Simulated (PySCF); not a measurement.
# CF3C(O)CH3: NMR shifts at several levels of theory

How much do the NMR shifts of CF3C(O)CH3 (`CC(=O)C(F)(F)F`) depend on the level of theory, and what does each level cost?

Computed with PySCF 2.14.0, with density-fitted response routines of our own, on a single molecule in the gas phase. Atoms count from 0, in the outputs and in this text.

**Experimental background.**

From G. Saielli, R. Bini, A. Bagno, Computational 19F NMR. 2. Organic compounds, RSC Adv. 2014, ESI (exp. from Berger-Braun-Kalinowski 1994 and Everett 1995): 19F shift of F4, F5, F6 against CFCl3 (phase not stated) -80.5 ppm.

The runs below are set against these values where they give the same quantity.

**1. Starting geometry**

10 atoms, charge 0, multiplicity 1; geometry from: GFN2-xTB.

Bonds of the start (Å): C0–C1 1.49, C1–O2 1.19, C1–C3 1.56, C3–F4 1.34, C3–F5 1.33, C3–F6 1.34, C0–H7 1.09, C0–H8 1.09, C0–H9 1.09.

**2. Relaxing the molecule at PBE0-D3(BJ)/def2-SVP**

The job: settings as JSON, then the geometry in Å.

```
{"job": {"xc": "PBE0", "basis": "def2-SVP", "d3": "d3bj", "grid": 1, "kind": "geom"}, "charge": 0, "multiplicity": 1}
C      1.230749     0.206968    -0.379095
C      0.169568     0.204394     0.665910
O      0.278176     0.510944     1.814398
C     -1.210665    -0.267733     0.102415
F     -1.121963    -1.510361    -0.400892
F     -2.170824    -0.272662     1.020191
F     -1.613471     0.525895    -0.904189
H      2.173321     0.542061     0.044093
H      1.340278    -0.797136    -0.787924
H      0.933712     0.862285    -1.197435
```

Output:

```text
step   0  E = -490.01456290  max force = 0.015202
step   1  E = -490.01445161  max force = 0.008635
step   2  E = -490.01556296  max force = 0.005812
step   3  E = -490.01575467  max force = 0.001401
step   4  E = -490.01576775  max force = 0.000689
step   5  E = -490.01576641  max force = 0.001185
step   6  E = -490.01577404  max force = 0.001099
step   7  E = -490.01577914  max force = 0.000846
step   8  E = -490.01578109  max force = 0.000612
step   9  E = -490.01578239  max force = 0.000331
optimisation converged
```

Run time: 37 s. Hardware: 1 thread, shared host.

Relaxation path: (the energy doesn't fall at every step)

```tsv
step	energy from step 0 (eV)	largest force component (eV/Å)
0	0.0000	0.7817
1	0.0030	0.4440
2	-0.0272	0.2989
3	-0.0324	0.0720
4	-0.0328	0.0354
5	-0.0327	0.0609
6	-0.0330	0.0565
7	-0.0331	0.0435
8	-0.0331	0.0315
9	-0.0332	0.0170
```

Close pairs (by a distance rule), those that changed most:

```tsv
bond	before (Å)	after (Å)	change (Å)
C1–C3	1.564	1.546	-0.017
C0–H8	1.090	1.101	+0.011
C0–H9	1.090	1.101	+0.011
C3–F5	1.328	1.317	-0.011
C0–H7	1.086	1.096	+0.010
C0–C1	1.489	1.497	+0.007
C3–F6	1.344	1.337	-0.007
C3–F4	1.344	1.338	-0.006
```

The end geometry stands in the next job.

```tsv
at the end point	value
point group (found at 0.08 Å tolerance)	Cs
rotational constants (GHz, main isotopes)	3.679, 2.478, 2.025
dipole moment (D)	2.49
```

**3. NMR shieldings: HF/pcSseg-2**

The job: settings as JSON, then the geometry in Å.

```
{"job": {"kind": "nmr", "xc": "HF", "basis": "pcSseg-2", "pop": false}, "charge": 0, "multiplicity": 1}
C      1.167310     0.055555    -0.603647
C      0.279667     0.161102     0.596692
O      0.636436     0.433779     1.708033
C     -1.217899    -0.114975     0.327795
F     -1.369325    -1.346985    -0.170629
F     -1.941256    -0.008208     1.423545
F     -1.680920     0.750972    -0.579153
H      2.199048     0.292559    -0.319315
H      1.110886    -0.962044    -1.020242
H      0.818255     0.743005    -1.389359
```

With the program's defaults for keys left out, this is: GIAO HF/pcSseg-2 NMR shielding, non-relativistic, gas phase.

Output:

```text
final grid: 95760 points
cycle   1  E = -488.4325094674  dE =  1.522e+00  |g| = 1.200e+00  |ddm| = 2.164e+00
cycle   2  E = -488.5723243996  dE = -1.398e-01  |g| = 9.537e-01  |ddm| = 1.022e+00
cycle   3  E = -488.7206571953  dE = -1.483e-01  |g| = 1.046e-01  |ddm| = 4.652e-01
cycle   4  E = -488.7237649912  dE = -3.108e-03  |g| = 4.939e-02  |ddm| = 8.588e-02
cycle   5  E = -488.7244229230  dE = -6.579e-04  |g| = 1.255e-02  |ddm| = 4.934e-02
cycle   6  E = -488.7245082510  dE = -8.533e-05  |g| = 6.361e-03  |ddm| = 1.628e-02
cycle   7  E = -488.7245320493  dE = -2.380e-05  |g| = 2.075e-03  |ddm| = 1.117e-02
cycle   8  E = -488.7245348312  dE = -2.782e-06  |g| = 5.314e-04  |ddm| = 3.984e-03
cycle   9  E = -488.7245350097  dE = -1.785e-07  |g| = 1.486e-04  |ddm| = 9.546e-04
cycle  10  E = -488.7245350196  dE = -9.882e-09  |g| = 5.475e-05  |ddm| = 1.892e-04
cycle  11  E = -488.7245350205  dE = -9.092e-10  |g| = 1.374e-05  |ddm| = 4.835e-05
converged SCF energy = -488.7245350205

GIAO shielding tensors (ppm)
atom      isotropic    diamagn.    paramagn.     s11        s22        s33       span
  0 C      169.012     242.688     -73.676    153.512    158.334    195.190     41.678
  1 C       -6.031     253.668    -259.699   -129.496      6.758    104.646    234.142
  2 O     -343.213     393.732    -736.945   -917.995   -492.307    380.664   1298.659
  3 C       83.322     239.838    -156.515     74.253     76.358     99.355     25.102
  4 F      304.066     468.911    -164.845    219.878    309.731    382.590    162.712
  5 F      313.801     464.922    -151.121    234.874    331.786    374.743    139.869
  6 F      304.131     468.935    -164.804    220.094    310.150    382.149    162.056
  7 H       29.382      28.374       1.008     25.518     27.621     35.006      9.488
  8 H       29.319      29.661      -0.341     25.304     29.150     33.505      8.201
  9 H       29.293      29.740      -0.447     25.234     29.284     33.361      8.127
```

Wall time 17 s (1 thread, shared host).

The references, computed at this level on geometries of the same kind, shield at (ppm): 1H TMS 31.68, 13C TMS 191.5, 19F CFCl3 245.3, 17O H2O 326.3. Their shielding less the atom's gives the shift. The references are single molecules in the gas phase, so shifts against H2O, NH3, PH3, H3PO4 or CFCl3 are not on the usual liquid scales and can be off by tens of ppm. Atoms listed in one row are averaged.

```tsv
atoms	environment	σ (ppm)	δ (ppm)	measured
C1	ketone carbonyl carbon	-6.0	197.5	–
C3	CF3 carbon	83.3	108.2	–
C0	methyl carbon α to a carbonyl	169.0	22.5	–
H7, H8, H9	hydrogen on a methyl carbon α to a carbonyl	29.33	2.35	–
O2	ketone oxygen	-343.2	669.5	–
F4, F5, F6	fluorine of a CF3 group	307.3	-62.1	-80.5
```

Measured data from: G. Saielli, R. Bini, A. Bagno, Computational 19F NMR. 2. Organic compounds, RSC Adv. 2014, ESI (exp. from Berger-Braun-Kalinowski 1994 and Everett 1995), against CFCl3.

**4. Nuclear shieldings: PBE0/pcSseg-2**

Settings changed since step 3:

```diff
@@ -1,2 +1,2 @@
-{"job": {"kind": "nmr", "xc": "HF", "basis": "pcSseg-2", "pop": false}, "charge": 0, "multiplicity": 1}
+{"job": {"kind": "nmr", "xc": "PBE0", "basis": "pcSseg-2", "pop": false}, "charge": 0, "multiplicity": 1}
 C      1.167310     0.055555    -0.603647
```

With the program's defaults for keys left out, this is: GIAO PBE0/pcSseg-2 NMR shielding, non-relativistic, gas phase.

Output:

```text
coarse grid: 9464 points
cycle   1  E = -490.3472915853  dE =  1.226e+00  |g| = 1.178e+00  |ddm| = 2.179e+00
cycle   2  E = -489.6294300209  dE =  7.179e-01  |g| = 2.345e+00  |ddm| = 1.922e+00
cycle   3  E = -490.5751568309  dE = -9.457e-01  |g| = 2.786e-01  |ddm| = 1.513e+00
cycle   4  E = -490.5868282949  dE = -1.167e-02  |g| = 1.277e-01  |ddm| = 1.955e-01
cycle   5  E = -490.5894672562  dE = -2.639e-03  |g| = 1.791e-02  |ddm| = 7.363e-02
cycle   6  E = -490.5895308556  dE = -6.360e-05  |g| = 5.946e-03  |ddm| = 1.452e-02
cycle   7  E = -490.5895373468  dE = -6.491e-06  |g| = 1.500e-03  |ddm| = 4.229e-03
final grid: 95760 points
cycle   8  E = -490.5851893884  dE = -8.344e-05  |g| = 1.128e-02  |ddm| = 3.711e-02
cycle   9  E = -490.5851217256  dE =  6.766e-05  |g| = 2.236e-02  |ddm| = 1.639e-02
cycle  10  E = -490.5852123760  dE = -9.065e-05  |g| = 1.757e-03  |ddm| = 1.172e-02
cycle  11  E = -490.5852129570  dE = -5.810e-07  |g| = 3.314e-04  |ddm| = 1.114e-03
cycle  12  E = -490.5852129702  dE = -1.317e-08  |g| = 1.438e-04  |ddm| = 1.700e-04
cycle  13  E = -490.5852129732  dE = -3.084e-09  |g| = 2.644e-05  |ddm| = 6.958e-05
cycle  14  E = -490.5852129734  dE = -1.303e-10  |g| = 6.561e-06  |ddm| = 1.965e-05
converged SCF energy = -490.5852129734

GIAO shielding tensors (ppm)
atom      isotropic    diamagn.    paramagn.     s11        s22        s33       span
  0 C      159.085     247.822     -88.738    139.267    147.991    189.997     50.730
  1 C      -18.702     254.049    -272.751   -123.766    -18.421     86.082    209.848
  2 O     -346.998     393.990    -740.988   -948.880   -448.033    355.920   1304.800
  3 C       59.491     243.013    -183.521     42.200     53.664     82.610     40.409
  4 F      261.998     469.918    -207.920    178.329    263.165    344.501    166.171
  5 F      277.395     465.579    -188.184    202.008    293.865    336.313    134.305
  6 F      262.062     469.925    -207.863    178.521    263.705    343.960    165.439
  7 H       29.181      28.972       0.209     25.925     27.389     34.229      8.304
  8 H       28.743      30.012      -1.269     24.975     28.913     32.341      7.367
  9 H       28.709      30.085      -1.376     24.910     29.044     32.173      7.263
```

Run time: 30 s. Hardware: 1 thread, shared host.

In short: δ C1 202.8, C3 124.6, C0 25.0, O2 675.1, H7 2.37 ppm (means over like atoms).

**5. Shielding tensors: B3LYP/pcSseg-2**

Settings changed since step 4:

```diff
@@ -1,2 +1,2 @@
-{"job": {"kind": "nmr", "xc": "PBE0", "basis": "pcSseg-2", "pop": false}, "charge": 0, "multiplicity": 1}
+{"job": {"kind": "nmr", "xc": "B3LYP", "basis": "pcSseg-2", "pop": false}, "charge": 0, "multiplicity": 1}
 C      1.167310     0.055555    -0.603647
```

With the program's defaults for keys left out, this is: GIAO B3LYP/pcSseg-2 NMR shielding, non-relativistic, gas phase.

Output:

```text
coarse grid: 9464 points
cycle   1  E = -490.8252028426  dE =  1.218e+00  |g| = 1.256e+00  |ddm| = 2.172e+00
cycle   2  E = -489.8563188966  dE =  9.689e-01  |g| = 2.658e+00  |ddm| = 2.306e+00
cycle   3  E = -491.0742889819  dE = -1.218e+00  |g| = 3.298e-01  |ddm| = 1.895e+00
cycle   4  E = -491.0900229660  dE = -1.573e-02  |g| = 1.658e-01  |ddm| = 2.455e-01
cycle   5  E = -491.0944460240  dE = -4.423e-03  |g| = 2.453e-02  |ddm| = 9.424e-02
cycle   6  E = -491.0945675959  dE = -1.216e-04  |g| = 7.784e-03  |ddm| = 2.109e-02
cycle   7  E = -491.0945788401  dE = -1.124e-05  |g| = 1.998e-03  |ddm| = 5.516e-03
cycle   8  E = -491.0945795360  dE = -6.959e-07  |g| = 6.330e-04  |ddm| = 1.649e-03
final grid: 95760 points
cycle   9  E = -491.0883264744  dE = -8.167e-05  |g| = 5.678e-03  |ddm| = 3.495e-02
cycle  10  E = -491.0883183128  dE =  8.162e-06  |g| = 8.950e-03  |ddm| = 6.262e-03
cycle  11  E = -491.0883315594  dE = -1.325e-05  |g| = 1.709e-03  |ddm| = 4.345e-03
cycle  12  E = -491.0883320622  dE = -5.028e-07  |g| = 3.929e-04  |ddm| = 1.175e-03
cycle  13  E = -491.0883320833  dE = -2.113e-08  |g| = 1.475e-04  |ddm| = 2.310e-04
cycle  14  E = -491.0883320874  dE = -4.072e-09  |g| = 1.569e-05  |ddm| = 7.841e-05
cycle  15  E = -491.0883320874  dE = -5.264e-11  |g| = 3.970e-06  |ddm| = 1.482e-05
converged SCF energy = -491.0883320874

GIAO shielding tensors (ppm)
atom      isotropic    diamagn.    paramagn.     s11        s22        s33       span
  0 C      154.272     245.354     -91.082    135.319    141.828    185.669     50.350
  1 C      -23.971     252.407    -276.378   -129.341    -22.870     80.298    209.639
  2 O     -344.501     393.456    -737.957   -935.561   -447.426    349.484   1285.044
  3 C       52.925     241.757    -188.831     35.762     46.830     76.185     40.423
  4 F      257.533     470.810    -213.277    172.338    257.604    342.658    170.320
  5 F      273.062     466.480    -193.418    196.343    288.631    334.211    137.868
  6 F      257.586     470.807    -213.221    172.519    258.137    342.103    169.584
  7 H       29.342      29.435      -0.093     26.221     27.653     34.152      7.932
  8 H       28.856      29.997      -1.141     25.222     29.126     32.219      6.997
  9 H       28.824      30.057      -1.233     25.158     29.256     32.058      6.900
```

Run time: 28 s. Hardware: 1 thread, shared host.

This run: δ C1 203.2, C3 126.3, C0 24.9, O2 670.4, H7 2.38 ppm (means over like atoms).

[end of part 1 of 2]
